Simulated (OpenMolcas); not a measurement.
# Cl⁴⁺: CASSCF and CASPT2 terms and fine-structure levels, part 2 of 3

Aim: the low terms and levels of Cl⁴⁺, with their order and spacing, then second-order correlation under several settings.

OpenMolcas 26.06; ANO-RCC, DKH2, active space 3 electrons in 8 orbitals (3s 3p 4s 4p), orbitals: per spin and parity.

## 9. CASPT2: IPEA 0.25, imaginary shift 0.1 (closed shells correlated: 2s 2p)

Input file a.inp:

```
>>> COPY JOB001 $Project.JobIph
&CASPT2
Multistate=1 1
Frozen=1 0
IPEA=0.25
Imaginary=0.1
MaxIter=60
WThr=0.0 0.3 0.05
PrWF=0.5
NoMix
>>> COPY JOB002 $Project.JobIph
&CASPT2
Multistate=11 1 2 3 4 5 6 7 8 9 10 11
Frozen=1 0
IPEA=0.25
Imaginary=0.1
MaxIter=60
WThr=0.0 0.3 0.05
PrWF=0.5
NoMix
>>> COPY JOB003 $Project.JobIph
&CASPT2
Multistate=3 1 2 3
Frozen=1 0
IPEA=0.25
Imaginary=0.1
MaxIter=60
WThr=0.0 0.3 0.05
PrWF=0.5
NoMix
>>> COPY JOB004 $Project.JobIph
&CASPT2
Multistate=9 1 2 3 4 5 6 7 8 9
Frozen=1 0
IPEA=0.25
Imaginary=0.1
MaxIter=60
WThr=0.0 0.3 0.05
PrWF=0.5
NoMix
```

Log:

```text
Orbital specifications:
      -----------------------

      Symmetry species                           1   2
                                                ag  au
      Frozen orbitals                            1   0
      Inactive orbitals                          1   3
      Active orbitals                            2   6
      Secondary orbitals                        47  40
      Deleted orbitals                           0   0
      Number of basis functions                 51  49
Type of calculation                        SS-CASPT2
      Fock operator                              state-specific
      IPEA shift                                 0.25
      Real shift                                 0.00
      Imaginary shift                            0.10
      The input orbitals will be transformed to quasi-canonical
Reference energy:        -455.2623598889
      E2 (Non-variational):      -0.1903411844
      Shift correction:          -0.0000530528
      E2 (Variational):          -0.1903942372
      Total energy:            -455.4527541261
      Residual norm:              0.0000001392
      Reference weight:           0.98295
      Contributions to the CASPT2 correlation energy
      Active & Virtual Only:         -0.0269064389
      One Inactive Excited:          -0.0396782360
      Two Inactive Excited:          -0.1237565095
::    CASPT2 Root  1     Total energy:   -455.45275413
Orbital specifications:
      -----------------------

      Symmetry species                           1   2
                                                ag  au
      Frozen orbitals                            1   0
      Inactive orbitals                          1   3
      Active orbitals                            2   6
      Secondary orbitals                        47  40
      Deleted orbitals                           0   0
      Number of basis functions                 51  49
Type of calculation                        MS-CASPT2
      Fock operator                              state-specific
      IPEA shift                                 0.25
      Real shift                                 0.00
      Imaginary shift                            0.10
      The input orbitals will be transformed to quasi-canonical
Reference energy:        -456.3100482136
      E2 (Non-variational):      -0.2012556048
      Shift correction:          -0.0000683014
      E2 (Variational):          -0.2013239062
      Total energy:            -456.5113721197
      Residual norm:              0.0000002366
      Reference weight:           0.97959
      Contributions to the CASPT2 correlation energy
      Active & Virtual Only:         -0.0392618161
      One Inactive Excited:          -0.0365348563
      Two Inactive Excited:          -0.1254589324
Reference energy:        -456.3100482136
      E2 (Non-variational):      -0.2012556111
      Shift correction:          -0.0000683014
      E2 (Variational):          -0.2013239125
      Total energy:            -456.5113721261
      Residual norm:              0.0000002366
      Reference weight:           0.97959
      Contributions to the CASPT2 correlation energy
      Active & Virtual Only:         -0.0392618224
      One Inactive Excited:          -0.0365348563
      Two Inactive Excited:          -0.1254589324
::    CASPT2 Root  1     Total energy:   -456.51137212
::    CASPT2 Root  2     Total energy:   -456.51137213
::    CASPT2 Root  3     Total energy:   -456.51137211
::    CASPT2 Root  4     Total energy:   -455.43983238
::    CASPT2 Root  5     Total energy:   -455.43865353
::    CASPT2 Root  6     Total energy:   -455.43869522
::    CASPT2 Root  7     Total energy:   -455.43870313
::    CASPT2 Root  8     Total energy:   -455.43931576
::    CASPT2 Root  9     Total energy:   -455.32845863
::    CASPT2 Root 10     Total energy:   -455.32845859
::    CASPT2 Root 11     Total energy:   -455.32845854
::    MS-CASPT2 Root  1     Total energy:   -456.51181773
::    MS-CASPT2 Root  2     Total energy:   -456.51181772
::    MS-CASPT2 Root  3     Total energy:   -456.51181772
::    MS-CASPT2 Root  4     Total energy:   -455.44461373
::    MS-CASPT2 Root  5     Total energy:   -455.43876664
::    MS-CASPT2 Root  6     Total energy:   -455.43864110
::    MS-CASPT2 Root  7     Total energy:   -455.43848536
::    MS-CASPT2 Root  8     Total energy:   -455.43469319
::    MS-CASPT2 Root  9     Total energy:   -455.32801302
::    MS-CASPT2 Root 10     Total energy:   -455.32801298
::    MS-CASPT2 Root 11     Total energy:   -455.32801294
Orbital specifications:
      -----------------------

      Symmetry species                           1   2
                                                ag  au
      Frozen orbitals                            1   0
      Inactive orbitals                          1   3
      Active orbitals                            2   6
      Secondary orbitals                        47  40
      Deleted orbitals                           0   0
      Number of basis functions                 51  49
Type of calculation                        MS-CASPT2
      Fock operator                              state-specific
      IPEA shift                                 0.25
      Real shift                                 0.00
      Imaginary shift                            0.10
      The input orbitals will be transformed to quasi-canonical
Reference energy:        -455.9537729377
      E2 (Non-variational):      -0.1729827379
      Shift correction:          -0.0000379220
      E2 (Variational):          -0.1730206599
      Total energy:            -456.1267935976
      Residual norm:              0.0000002872
      Reference weight:           0.98723
      Contributions to the CASPT2 correlation energy
      Active & Virtual Only:         -0.0166983189
      One Inactive Excited:          -0.0318600628
      Two Inactive Excited:          -0.1244243563
Reference energy:        -455.9537729377
      E2 (Non-variational):      -0.1729827899
      Shift correction:          -0.0000379225
      E2 (Variational):          -0.1730207124
      Total energy:            -456.1267936502
      Residual norm:              0.0000002872
      Reference weight:           0.98723
      Contributions to the CASPT2 correlation energy
      Active & Virtual Only:         -0.0166983705
      One Inactive Excited:          -0.0318600631
      Two Inactive Excited:          -0.1244243563
::    CASPT2 Root  1     Total energy:   -456.12679360
::    CASPT2 Root  2     Total energy:   -456.12679365
::    CASPT2 Root  3     Total energy:   -456.12679388
::    MS-CASPT2 Root  1     Total energy:   -456.12679388
::    MS-CASPT2 Root  2     Total energy:   -456.12679365
::    MS-CASPT2 Root  3     Total energy:   -456.12679360
Orbital specifications:
      -----------------------

      Symmetry species                           1   2
                                                ag  au
      Frozen orbitals                            1   0
      Inactive orbitals                          1   3
      Active orbitals                            2   6
      Secondary orbitals                        47  40
      Deleted orbitals                           0   0
      Number of basis functions                 51  49
Type of calculation                        MS-CASPT2
      Fock operator                              state-specific
      IPEA shift                                 0.25
      Real shift                                 0.00
      Imaginary shift                            0.10
      The input orbitals will be transformed to quasi-canonical
Reference energy:        -455.7352058484
      E2 (Non-variational):      -0.2575979742
      Shift correction:          -0.0019446512
      E2 (Variational):          -0.2595426254
      Total energy:            -455.9947484739
      Residual norm:              0.0000006989
      Reference weight:           0.89858
      Contributions to the CASPT2 correlation energy
      Active & Virtual Only:         -0.0956417880
      One Inactive Excited:          -0.0371147607
      Two Inactive Excited:          -0.1248414255
Reference energy:        -455.7352058484
      E2 (Non-variational):      -0.2575241435
      Shift correction:          -0.0019285342
      E2 (Variational):          -0.2594526777
      Total energy:            -455.9946585261
      Residual norm:              0.0000006955
      Reference weight:           0.89891
      Contributions to the CASPT2 correlation energy
      Active & Virtual Only:         -0.0955741421
      One Inactive Excited:          -0.0371073610
      Two Inactive Excited:          -0.1248426404
::    CASPT2 Root  1     Total energy:   -455.99474847
::    CASPT2 Root  2     Total energy:   -455.99465853
::    CASPT2 Root  3     Total energy:   -455.99465519
::    CASPT2 Root  4     Total energy:   -455.99465634
::    CASPT2 Root  5     Total energy:   -455.99465895
::    CASPT2 Root  6     Total energy:   -455.84807130
::    CASPT2 Root  7     Total energy:   -455.79012901
::    CASPT2 Root  8     Total energy:   -455.79012871
::    CASPT2 Root  9     Total energy:   -455.79012447
::    MS-CASPT2 Root  1     Total energy:   -455.99474912
::    MS-CASPT2 Root  2     Total energy:   -455.99466457
::    MS-CASPT2 Root  3     Total energy:   -455.99465764
::    MS-CASPT2 Root  4     Total energy:   -455.99465512
::    MS-CASPT2 Root  5     Total energy:   -455.99465118
::    MS-CASPT2 Root  6     Total energy:   -455.84807115
::    MS-CASPT2 Root  7     Total energy:   -455.79012901
::    MS-CASPT2 Root  8     Total energy:   -455.79012871
::    MS-CASPT2 Root  9     Total energy:   -455.79012447
```

This run took 26 s in all on 1 thread, shared host.

SS-CASPT2: lowest energy less the reference's lowest, -0.2013 hartree; reference weights 0.880 to 0.987, a spread that points to intruder states, a small active space or orbitals unfit for some roots. These are the single-state energies of the run (the lines without MS-).

Fine-structure levels, from the RASSI matrix with the averaged CASPT2 term energies on its diagonal:

| Configuration | Term | J | E (cm-1) | g | Leading % |
| --- | --- | --- | --- | --- | --- |
| 3s2 3p | 2P* | 1/2 | 0.0 | 0.666 | 100 |
| 3s2 3p | 2P* | 3/2 | 1359 | 1.334 | 100 |
| 3s 3p2 | 4P | 1/2 | 84510 | 2.670 | 100 |
| 3s 3p2 | 4P | 3/2 | 84990 | 1.735 | 100 |
| 3s 3p2 | 4P | 5/2 | 85770 | 1.601 | 100 |
| 3s 3p2 | 2D | 3/2 | 114270 | 0.800 | 100 |
| 3s 3p2 | 2D | 5/2 | 114350 | 1.201 | 100 |
| 3s 3p2 | 2S | 1/2 | 146450 | 1.997 | 100 |
| 3s 3p2 | 2P | 1/2 | 158620 | 0.671 | 100 |
| 3s 3p2 | 2P | 3/2 | 159530 | 1.334 | 100 |
| 3p3 | 4S* | 3/2 | 233220 | 2.001 | 100 |
| 3p3 | 2D* | 3/2 | 236210 | 0.801 | 100 |
| 3p3 | 2D* | 5/2 | 236260 | 1.200 | 100 |
| 3p3 | 2P* | 1/2 | 260470 | 0.666 | 100 |
| 3p3 | 2P* | 3/2 | 260620 | 1.334 | 100 |

[end of part 2 of 3]
